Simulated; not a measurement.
# ZrH2 (triplet): PBE0, B3LYP, wB97M-V over a scan of the scale of all distances, def2-SVP

Aim: run ZrH2 (triplet) with these functionals over a scan of the scale of all distances, and hold them against the top wave-function level at the same points.

The runs use an electronic-structure code, Gaussian basis; def2-SVP, all electrons in the functionals.

To be run: PBE0, B3LYP, wB97M-V, at 0.873; 1.000; 1.115; 1.324; 1.519; 1.770; 1.972; 2.404 (not every functional at every point).

21 further runs of the same task are left out: 8 for a known fault of the program, 13 that didn't finish.

### 1 The geometry

The geometry derives from a PBE0/def2-TZVP stationary point (not a proven minimum). All distances are scaled together. No spin-orbit coupling is included. Elements past krypton take def2 core potentials.

3 atoms, charge 0, spin multiplicity 3.

Atoms are counted from 1 here; the program's logs count them from 0.

Bond lengths: Zr1–H2 1.963 Å, Zr1–H3 1.963 Å. Angles: H2–Zr1–H3 180.0°.

No dispersion term is added; wB97M-V holds VV10 nonlocal correlation. B3LYP takes the VWN-RPA correlation.

The geometry shown and the zero of energy belong to the point 1.000. The yardstick, FCI, and other wave-function levels (R restricted, U unrestricted, valence and pair active spaces) come from earlier runs.

### 2 PBE0, 0.873

in.yaml

```yaml
crystal:
  periodic: [false, false, false]
  atoms:
    - {symbol: Zr, position_ang: [0.000000, 0.000000, 0.000000]}
    - {symbol: H, position_ang: [0.000000, 0.000000, -1.713961]}
    - {symbol: H, position_ang: [0.000000, 0.000000, 1.713961]}
basis:
  gaussian: {orbitals: def2-SVP}
magnetization: {spin_polarized: true, initial_magnetization: 2}
hamiltonian: {xc: {name: PBE0}}
output: {forces: true, orbitals: {seedname: orbitals}}
```

The run is started by

```console
> dft run in.yaml --threads 1 --pin off --events-out ev --progress --plain --max-ram 2393MiB
```

Standard output, shortened:

```text
Functional definition: PBE0
  name "PBE0"
  cite "Adamo & Barone, J. Chem. Phys. 110, 6158 (1999) doi:10.1063/1.478522"
  cite "Perdew, Burke & Ernzerhof, Phys. Rev. Lett. 77, 3865 (1996) doi:10.1103/PhysRevLett.77.3865"
  parent pbe
[...]
440 factors; integrals over basis functions are off by at most 6.7e-4 eV
[...]
mean field -1306.99552126 eV, -48.0311994930 hartree, gradient 1.8e-5 eV, S^2 2.002124; 5 other end points of the search recorded, 0 dependent functions left out
[...]
reference -1306.99555470 eV, -48.0312007219 hartree; 8, 6 occupied and 33, 35 virtual orbitals, 440 factors
Total energy: -1306.99555470 eV, -48.0312007219 hartree
Atom 0 at     0.000000     0.000000     0.000000 Å, force    -0.000000     0.000000    -0.000000 eV/Å
Atom 1 at     0.000000     0.000000    -1.713961 Å, force     0.000000    -0.000000    -3.604518 eV/Å
Atom 2 at     0.000000     0.000000     1.713961 Å, force     0.000000    -0.000000     3.604518 eV/Å
Dipole moment:    -0.000000     0.000000    -0.000000 e Å
```

Run time: 4.4 s. Hardware: 1 thread of Arm Neoverse V1, shared host.

From the report: ⟨S²⟩ of the determinant 2.002 (pure triplet: 2.00).

### 3 PBE0, 1.000

in.yaml

```yaml
crystal:
  periodic: [false, false, false]
  atoms:
    - {symbol: Zr, position_ang: [0.000000, 0.000000, 0.000000]}
    - {symbol: H, position_ang: [0.000000, 0.000000, -1.963300]}
    - {symbol: H, position_ang: [0.000000, 0.000000, 1.963300]}
basis:
  gaussian: {orbitals: def2-SVP}
magnetization: {spin_polarized: true, initial_magnetization: 2}
hamiltonian: {xc: {name: PBE0}}
output: {orbitals: {seedname: orbitals}}
```

Same command.

Standard output, shortened:

```text
Functional definition: PBE0
  name "PBE0"
  cite "Adamo & Barone, J. Chem. Phys. 110, 6158 (1999) doi:10.1063/1.478522"
  cite "Perdew, Burke & Ernzerhof, Phys. Rev. Lett. 77, 3865 (1996) doi:10.1103/PhysRevLett.77.3865"
  parent pbe
[...]
469 factors; their error is unknown
[...]
mean field -1307.77305324 eV, -48.0597732663 hartree, gradient 1.1e-5 eV, S^2 2.002880; 5 other end points of the search recorded, 0 dependent functions left out
reference -1307.77308847 eV, -48.0597745609 hartree; 8, 6 occupied and 33, 35 virtual orbitals, 469 factors
Total energy: -1307.77308847 eV, -48.0597745609 hartree
```

It took 5.5 s on 1 thread of Arm Neoverse V1, shared host.

From the report: ⟨S²⟩ of the determinant 2.003 (pure triplet: 2.00).

### 4 PBE0, 1.115

in.yaml

```yaml
crystal:
  periodic: [false, false, false]
  atoms:
    - {symbol: Zr, position_ang: [0.000000, 0.000000, 0.000000]}
    - {symbol: H, position_ang: [0.000000, 0.000000, -2.189079]}
    - {symbol: H, position_ang: [0.000000, 0.000000, 2.189079]}
basis:
  gaussian: {orbitals: def2-SVP}
magnetization: {spin_polarized: true, initial_magnetization: 2}
hamiltonian: {xc: {name: PBE0}}
output: {orbitals: {seedname: orbitals}}
```

Launched as before.

Standard output, shortened:

```text
Functional definition: PBE0
  name "PBE0"
  cite "Adamo & Barone, J. Chem. Phys. 110, 6158 (1999) doi:10.1063/1.478522"
  cite "Perdew, Burke & Ernzerhof, Phys. Rev. Lett. 77, 3865 (1996) doi:10.1103/PhysRevLett.77.3865"
  parent pbe
[...]
432 factors; integrals over basis functions are off by at most 1.7e-3 eV
[...]
mean field -1307.39872710 eV, -48.0460170343 hartree, gradient 1.3e-5 eV, S^2 2.004184; 5 other end points of the search recorded, 0 dependent functions left out
reference -1307.39876304 eV, -48.0460183550 hartree; 8, 6 occupied and 33, 35 virtual orbitals, 432 factors
Total energy: -1307.39876304 eV, -48.0460183550 hartree
```

Wall time 3.9 s (1 thread of Arm Neoverse V1, shared host).

From the report: ⟨S²⟩ of the determinant 2.004 (pure triplet: 2.00).

From 1.000: +0.374 eV.

### 5 PBE0, 1.324

in.yaml

```yaml
crystal:
  periodic: [false, false, false]
  atoms:
    - {symbol: Zr, position_ang: [0.000000, 0.000000, 0.000000]}
    - {symbol: H, position_ang: [0.000000, 0.000000, -2.599409]}
    - {symbol: H, position_ang: [0.000000, 0.000000, 2.599409]}
basis:
  gaussian: {orbitals: def2-SVP}
magnetization: {spin_polarized: true, initial_magnetization: 2}
hamiltonian: {xc: {name: PBE0}}
output: {forces: true, orbitals: {seedname: orbitals}}
```

The command is unchanged.

Standard output:

```text
Functional definition: PBE0
  name "PBE0"
  cite "Adamo & Barone, J. Chem. Phys. 110, 6158 (1999) doi:10.1063/1.478522"
  cite "Perdew, Burke & Ernzerhof, Phys. Rev. Lett. 77, 3865 (1996) doi:10.1103/PhysRevLett.77.3865"
  parent pbe
  parameter a = 0.25
  parameter kappa = 0.804
  parameter beta = 0.06672455060314922
  exchange = (1 - a)*pbe_x(kappa = kappa, mu = beta*pi^2/3) + a*exact_x
  correlation = pbe_c(beta = beta)
432 factors; integrals over basis functions are off by at most 6.3e-4 eV
mean field evaluation 1: about -1303.1140 eV, gradient 1.2e1 eV
mean field evaluation 2: about -1282.8246 eV, gradient 3.6e1 eV
mean field evaluation 4: about -1304.9963 eV, gradient 2.2e0 eV
mean field evaluation 8: about -1305.4219 eV, gradient 5.3e-1 eV
mean field evaluation 16: about -1305.4795 eV, gradient 2.2e-3 eV
mean field evaluation 32: about -1305.7574 eV, gradient 2.6e0 eV
mean field -1305.79909621 eV, -47.9872316833 hartree, gradient 2.8e-6 eV, S^2 2.011606; 5 other end points of the search recorded, 0 dependent functions left out
the calculation of the forces begins
reference -1305.79913301 eV, -47.9872330358 hartree; 8, 6 occupied and 33, 35 virtual orbitals, 432 factors
Total energy: -1305.79913301 eV, -47.9872330358 hartree
Atom 0 at     0.000000     0.000000     0.000000 Å, force     0.000000     0.000000     0.000000 eV/Å
Atom 1 at     0.000000     0.000000    -2.599409 Å, force    -0.000000    -0.000000     2.176304 eV/Å
Atom 2 at     0.000000     0.000000     2.599409 Å, force    -0.000000    -0.000000    -2.176304 eV/Å
Dipole moment:    -0.000000     0.000000    -0.000000 e Å
```

It took 5 s on 1 thread of Arm Neoverse V1, shared host.

From the report: ⟨S²⟩ of the determinant 2.012 (pure triplet: 2.00).

From 1.000: +1.974 eV.

Orbitals, density, ELF and potential are computed afterwards from the orbital file.

Frontier orbitals at PBE0/def2-SVP (alpha spin), with the share of their density that lies nearest to each atom:

```
orbital  energy (eV)                          lies on
   HOMO        -6.14  H2, H3 about 47 % each; Zr1 6 %
   LUMO        -3.85                         Zr1 97 %
```

ELF in a plane through or near 3 of the atoms.

Ten even steps from ' ' (0.00) to '@' (1.00):
```
                        ::====::                        
                      ..++****++..                      
          ..----::..  ::++####++::  ..::----..          
        --**%%##++::....++####++....::++%%%%**--        
      ..++%%@@@@##--....==####==....--##@@@@%%++..      
      ==%%@@@@@@@@**::  --****--  ::++@@@@@@@@%%==      
      ##@@@@@@@@@@%%--  ==####==  --##@@@@@@@@@@##..    
    ::%%@@@@@@@@@@@@==..**%%%%**..==%%@@@@@@@@@@@@::    
    --@@@@@@@@@@@@@@====%%####%%====%%@@@@@@@@@@@@--    
    ==@@@@@@@@@@@@@@++**%%..--%%**++%%@@@@@@@@@@@@==    
    ==@@@@@@@@@@@@@@++**%%..--%%**++%%@@@@@@@@@@@@==    
    --@@@@@@@@@@@@@@====%%####%%====%%@@@@@@@@@@@@--    
    ::%%@@@@@@@@@@%%==..**%%%%**..==%%@@@@@@@@@@@@::    
      ##@@@@@@@@@@%%--  ==####==  --##@@@@@@@@@@##..    
      ==%%@@@@@@@@**::  --****--  ::++@@@@@@@@@@--      
      ..++%%@@@@##--....==####==....--##@@@@%%++..      
        --**####++::....++####++....::++####**--        
          ..----::..  ::++####++::  ..::----..          
                      ..++##**++..                      
                        ::====::                        
```
The map spans 10.4 Å across and 5.2 Å up, centred on the molecule. Atoms in the plane (x, y in Å): Zr1 (0.0, 0.0), H2 (-2.6, 0.0), H3 (2.6, 0.0).

On the surface of density 0.002 e/bohr³ the electrostatic potential runs from -1.24 to 3.11 V.

The spin density lies nearest to Zr1 92 %.

### 6 PBE0, 1.519

in.yaml

```yaml
crystal:
  periodic: [false, false, false]
  atoms:
    - {symbol: Zr, position_ang: [0.000000, 0.000000, 0.000000]}
    - {symbol: H, position_ang: [0.000000, 0.000000, -2.982253]}
    - {symbol: H, position_ang: [0.000000, 0.000000, 2.982253]}
basis:
  gaussian: {orbitals: def2-SVP}
magnetization: {spin_polarized: true, initial_magnetization: 2}
hamiltonian: {xc: {name: PBE0}}
output: {forces: true, orbitals: {seedname: orbitals}}
```

Same command.

Standard output:

```text
Functional definition: PBE0
  name "PBE0"
  cite "Adamo & Barone, J. Chem. Phys. 110, 6158 (1999) doi:10.1063/1.478522"
  cite "Perdew, Burke & Ernzerhof, Phys. Rev. Lett. 77, 3865 (1996) doi:10.1103/PhysRevLett.77.3865"
  parent pbe
  parameter a = 0.25
  parameter kappa = 0.804
  parameter beta = 0.06672455060314922
  exchange = (1 - a)*pbe_x(kappa = kappa, mu = beta*pi^2/3) + a*exact_x
  correlation = pbe_c(beta = beta)
432 factors; integrals over basis functions are off by at most 2.4e-4 eV
mean field evaluation 1: about -1299.9073 eV, gradient 1.4e1 eV
mean field evaluation 2: about -1249.6180 eV, gradient 4.8e1 eV
mean field evaluation 4: about -1302.5422 eV, gradient 9.3e0 eV
mean field evaluation 8: about -1303.8287 eV, gradient 2.5e-1 eV
mean field evaluation 16: about -1303.8294 eV, gradient 1.0e-2 eV
mean field evaluation 32: about -1304.1467 eV, gradient 6.1e-1 eV
mean field evaluation 64: about -1303.8351 eV, gradient 4.4e-2 eV
mean field evaluation 96: about -1304.0006 eV, gradient 2.8e-1 eV
mean field evaluation 128: about -1304.0397 eV, gradient 6.5e-3 eV
mean field evaluation 160: about -1303.9675 eV, gradient 1.3e0 eV
mean field evaluation 192: about -1303.9198 eV, gradient 4.5e-1 eV
mean field -1304.18707897 eV, -47.9279911424 hartree, gradient 1.1e-7 eV, S^2 2.055486; 18 other end points of the search recorded, 0 dependent functions left out
the calculation of the forces begins
reference -1304.18711640 eV, -47.9279925181 hartree; 8, 6 occupied and 33, 35 virtual orbitals, 432 factors
Total energy: -1304.18711640 eV, -47.9279925181 hartree
Atom 0 at     0.000000     0.000000     0.000000 Å, force    -0.000000     0.000000     0.000000 eV/Å
Atom 1 at     0.000000     0.000000    -2.982253 Å, force     0.000000    -0.000000     1.956546 eV/Å
Atom 2 at     0.000000     0.000000     2.982253 Å, force     0.000000    -0.000000    -1.956546 eV/Å
Dipole moment:    -0.000000    -0.000000     0.000000 e Å
```

Wall time 23 s (1 thread of Arm Neoverse V1, shared host).

From the report: ⟨S²⟩ of the determinant 2.055 (pure triplet: 2.00).

From 1.000: +3.586 eV.

### 7 PBE0, 1.770

in.yaml

```yaml
crystal:
  periodic: [false, false, false]
  atoms:
    - {symbol: Zr, position_ang: [0.000000, 0.000000, 0.000000]}
    - {symbol: H, position_ang: [0.000000, 0.000000, -3.475041]}
    - {symbol: H, position_ang: [0.000000, 0.000000, 3.475041]}
basis:
  gaussian: {orbitals: def2-SVP}
magnetization: {spin_polarized: true, initial_magnetization: 2}
hamiltonian: {xc: {name: PBE0}}
output: {forces: true, orbitals: {seedname: orbitals}}
```

The command is unchanged.

Standard output:

```text
Functional definition: PBE0
  name "PBE0"
  cite "Adamo & Barone, J. Chem. Phys. 110, 6158 (1999) doi:10.1063/1.478522"
  cite "Perdew, Burke & Ernzerhof, Phys. Rev. Lett. 77, 3865 (1996) doi:10.1103/PhysRevLett.77.3865"
  parent pbe
  parameter a = 0.25
  parameter kappa = 0.804
  parameter beta = 0.06672455060314922
  exchange = (1 - a)*pbe_x(kappa = kappa, mu = beta*pi^2/3) + a*exact_x
  correlation = pbe_c(beta = beta)
432 factors; integrals over basis functions are off by at most 4.5e-4 eV
mean field evaluation 1: about -1295.6911 eV, gradient 1.7e1 eV
mean field evaluation 2: about -1244.4098 eV, gradient 5.0e1 eV
mean field evaluation 4: about -1298.5878 eV, gradient 1.5e1 eV
mean field evaluation 8: about -1300.6439 eV, gradient 1.3e1 eV
mean field evaluation 16: about -1303.1173 eV, gradient 3.9e-5 eV
mean field evaluation 32: about -1303.1670 eV, gradient 5.7e-6 eV
mean field evaluation 64: about -1294.5557 eV, gradient 8.9e0 eV
mean field evaluation 96: about -1302.9782 eV, gradient 2.7e-1 eV
mean field evaluation 128: about -1302.9946 eV, gradient 3.9e-2 eV
mean field evaluation 160: about -1302.8281 eV, gradient 1.0e0 eV
mean field evaluation 192: about -1302.6641 eV, gradient 1.9e-1 eV
mean field evaluation 224: about -1302.5635 eV, gradient 2.4e0 eV
mean field evaluation 256: about -1302.7871 eV, gradient 3.7e-1 eV
mean field evaluation 288: about -1299.2790 eV, gradient 4.9e0 eV
mean field evaluation 320: about -1302.9128 eV, gradient 9.8e-6 eV
mean field evaluation 352: about -1302.7445 eV, gradient 6.5e-6 eV
mean field evaluation 384: about -1302.9304 eV, gradient 2.9e-1 eV
mean field evaluation 416: about -1302.6446 eV, gradient 1.0e0 eV
mean field evaluation 448: about -1302.5959 eV, gradient 1.0e0 eV
mean field evaluation 480: about -1302.3270 eV, gradient 3.4e-1 eV
mean field evaluation 512: about -1302.7750 eV, gradient 1.2e-1 eV
mean field evaluation 544: about -1303.1047 eV, gradient 1.3e0 eV
mean field evaluation 576: about -1302.9669 eV, gradient 5.2e-1 eV
mean field -1303.16703080 eV, -47.8905050636 hartree, gradient 9.0e-7 eV, S^2 3.517648; 41 other end points of the search recorded, 0 dependent functions left out
the calculation of the forces begins
reference -1303.16707087 eV, -47.8905065363 hartree; 8, 6 occupied and 33, 35 virtual orbitals, 432 factors
Total energy: -1303.16707087 eV, -47.8905065363 hartree
Atom 0 at     0.000000     0.000000     0.000000 Å, force    -0.000000     0.000000     0.000000 eV/Å
Atom 1 at     0.000000     0.000000    -3.475041 Å, force     0.000000     0.000000     0.551070 eV/Å
Atom 2 at     0.000000     0.000000     3.475041 Å, force     0.000000    -0.000000    -0.551070 eV/Å
Dipole moment:    -0.000000    -0.000000     0.000000 e Å
```

Wall time 62 s (1 thread of Arm Neoverse V1, shared host).

From the report: ⟨S²⟩ of the determinant 3.518 (pure triplet: 2.00). The determinant is far from a pure spin state, so its energy mixes those of several spin states (harmless only where they are near-degenerate, as at dissociation).

From 1.000: +4.606 eV.

### 8 PBE0, 1.972

in.yaml

```yaml
crystal:
  periodic: [false, false, false]
  atoms:
    - {symbol: Zr, position_ang: [0.000000, 0.000000, 0.000000]}
    - {symbol: H, position_ang: [0.000000, 0.000000, -3.871628]}
    - {symbol: H, position_ang: [0.000000, 0.000000, 3.871628]}
basis:
  gaussian: {orbitals: def2-SVP}
magnetization: {spin_polarized: true, initial_magnetization: 2}
hamiltonian: {xc: {name: PBE0}}
output: {forces: true, orbitals: {seedname: orbitals}}
```

Launched as before.

Standard output:

```text
Functional definition: PBE0
  name "PBE0"
  cite "Adamo & Barone, J. Chem. Phys. 110, 6158 (1999) doi:10.1063/1.478522"
  cite "Perdew, Burke & Ernzerhof, Phys. Rev. Lett. 77, 3865 (1996) doi:10.1103/PhysRevLett.77.3865"
  parent pbe
  parameter a = 0.25
  parameter kappa = 0.804
  parameter beta = 0.06672455060314922
  exchange = (1 - a)*pbe_x(kappa = kappa, mu = beta*pi^2/3) + a*exact_x
  correlation = pbe_c(beta = beta)
432 factors; integrals over basis functions are off by at most 6.1e-4 eV
mean field evaluation 1: about -1292.9462 eV, gradient 1.8e1 eV
mean field evaluation 2: about -1236.1390 eV, gradient 5.2e1 eV
mean field evaluation 4: about -1270.2960 eV, gradient 3.3e1 eV
mean field evaluation 8: about -1301.8636 eV, gradient 1.4e-1 eV
mean field evaluation 16: about -1302.7628 eV, gradient 4.0e-1 eV
mean field evaluation 32: about -1302.8401 eV, gradient 1.3e-5 eV
mean field evaluation 64: about -1300.8749 eV, gradient 4.9e0 eV
mean field evaluation 96: about -1302.7184 eV, gradient 2.2e-4 eV
mean field evaluation 128: about -1302.2310 eV, gradient 1.3e-1 eV
mean field evaluation 160: about -1302.3737 eV, gradient 3.4e-1 eV
mean field evaluation 192: about -1301.3181 eV, gradient 6.8e-1 eV
mean field evaluation 224: about -1302.5428 eV, gradient 1.7e0 eV
mean field evaluation 256: about -1301.7819 eV, gradient 1.6e0 eV
mean field evaluation 288: about -1301.2268 eV, gradient 2.2e-1 eV
mean field evaluation 320: about -1301.8453 eV, gradient 2.4e-5 eV
mean field evaluation 352: about -1302.3003 eV, gradient 2.8e-3 eV
mean field evaluation 384: about -1302.4856 eV, gradient 3.0e-1 eV
mean field evaluation 416: about -1301.9382 eV, gradient 1.0e0 eV
mean field evaluation 448: about -1302.6045 eV, gradient 7.0e-1 eV
mean field evaluation 480: about -1302.8115 eV, gradient 8.6e-2 eV
mean field evaluation 512: about -1300.9756 eV, gradient 9.5e-1 eV
mean field evaluation 544: about -1302.8216 eV, gradient 1.1e-1 eV
mean field evaluation 576: about -1302.7079 eV, gradient 1.1e-1 eV
mean field -1302.84009979 eV, -47.8784905705 hartree, gradient 1.1e-7 eV, S^2 3.749878; 35 other end points of the search recorded, 0 dependent functions left out
the calculation of the forces begins
reference -1302.84014217 eV, -47.8784921279 hartree; 8, 6 occupied and 33, 35 virtual orbitals, 432 factors
Total energy: -1302.84014217 eV, -47.8784921279 hartree
Atom 0 at     0.000000     0.000000     0.000000 Å, force    -0.000000    -0.000000     0.000000 eV/Å
Atom 1 at     0.000000     0.000000    -3.871628 Å, force     0.000000     0.000000     0.287535 eV/Å
Atom 2 at     0.000000     0.000000     3.871628 Å, force    -0.000000    -0.000000    -0.287535 eV/Å
Dipole moment:     0.000000    -0.000000     0.000000 e Å
```

Run time: 62 s. Hardware: 1 thread of Arm Neoverse V1, shared host.

From the report: ⟨S²⟩ of the determinant 3.750 (pure triplet: 2.00). The determinant is far from a pure spin state, so its energy mixes those of several spin states (harmless only where they are near-degenerate, as at dissociation).

From 1.000: +4.933 eV.

Orbitals, density, ELF and potential are computed afterwards from the orbital file.

Frontier orbitals at PBE0/def2-SVP (alpha spin), with the share of their density that lies nearest to each atom:

```
orbital  energy (eV)                           lies on
   HOMO        -4.36   Zr1 85 %; H2, H3 about 8 % each
   LUMO        -2.71  H2, H3 about 45 % each; Zr1 10 %
```

ELF in a plane through or near 3 of the atoms.

Values, 10 rows by 14 columns:
```
0.00 0.00 0.00 0.00 0.00 0.02 0.14 0.22 0.07 0.01 0.00 0.00 0.00 0.00
0.00 0.00 0.02 0.04 0.01 0.06 0.22 0.34 0.17 0.03 0.01 0.05 0.00 0.00
0.00 0.00 0.49 0.51 0.03 0.09 0.16 0.28 0.16 0.06 0.15 0.70 0.12 0.00
0.00 0.19 0.99 0.99 0.14 0.16 0.21 0.54 0.12 0.15 0.70 1.00 0.90 0.00
0.00 0.73 1.00 1.00 0.32 0.31 0.76 0.73 0.29 0.25 0.97 1.00 1.00 0.00
0.00 0.81 1.00 1.00 0.37 0.36 0.86 0.23 0.40 0.28 0.98 1.00 1.00 0.00
0.00 0.49 1.00 1.00 0.22 0.24 0.51 0.77 0.16 0.21 0.89 1.00 0.98 0.00
0.00 0.04 0.92 0.88 0.07 0.14 0.20 0.27 0.09 0.10 0.40 0.98 0.51 0.00
0.00 0.00 0.26 0.29 0.02 0.11 0.26 0.27 0.11 0.04 0.07 0.45 0.04 0.00
0.00 0.00 0.00 0.00 0.00 0.05 0.27 0.29 0.09 0.01 0.00 0.00 0.00 0.00
```
The map spans 12.9 Å across and 5.2 Å up, centred on the molecule. Atoms in the plane (x, y in Å): Zr1 (0.0, 0.0), H2 (-3.9, 0.0), H3 (3.9, 0.0).

log10 of the density (e/Å³) in the same plane.

Values, 10 rows by 14 columns:
```
-4.0 -4.0 -3.9 -3.6 -3.3 -2.8 -2.3 -2.2 -2.5 -3.0 -3.5 -3.7 -4.0 -4.0
-4.0 -3.8 -3.0 -2.8 -2.8 -2.3 -1.7 -1.6 -2.0 -2.5 -2.8 -2.8 -3.3 -4.0
-4.0 -3.2 -2.4 -2.1 -2.3 -2.0 -1.3 -1.1 -1.6 -2.2 -2.2 -2.2 -2.7 -4.0
-4.0 -2.6 -1.6 -1.3 -1.8 -1.6 -0.6 -0.2 -1.2 -1.8 -1.5 -1.3 -2.1 -3.5
-4.0 -2.3 -1.0 -0.5 -1.5 -1.2  0.3  0.6 -0.7 -1.5 -1.0 -0.4 -1.6 -3.2
-3.9 -2.2 -0.8 -0.2 -1.4 -1.2  0.5  0.2 -0.6 -1.5 -0.8 -0.2 -1.5 -3.2
-4.0 -2.4 -1.2 -0.9 -1.6 -1.4 -0.1  0.4 -1.0 -1.7 -1.2 -0.8 -1.8 -3.3
-4.0 -2.9 -2.0 -1.7 -2.1 -1.7 -1.0 -0.7 -1.5 -2.0 -1.9 -1.7 -2.4 -3.7
-4.0 -3.4 -2.6 -2.3 -2.5 -2.0 -1.4 -1.3 -1.8 -2.3 -2.4 -2.4 -2.9 -4.0
-4.0 -4.0 -3.5 -3.2 -3.0 -2.5 -2.0 -1.9 -2.3 -2.8 -3.1 -3.3 -3.8 -4.0
```
The map spans 12.9 Å across and 5.2 Å up, centred on the molecule. Atoms in the plane (x, y in Å): Zr1 (0.0, 0.0), H2 (-3.9, 0.0), H3 (3.9, 0.0).

On the surface of density 0.002 e/bohr³ the electrostatic potential runs from -0.12 to 2.27 V.

The spin density lies nearest to Zr1 65 %; H2, H3 about 17 % each (beta excess).

(Part 1 of 3 ends here.)
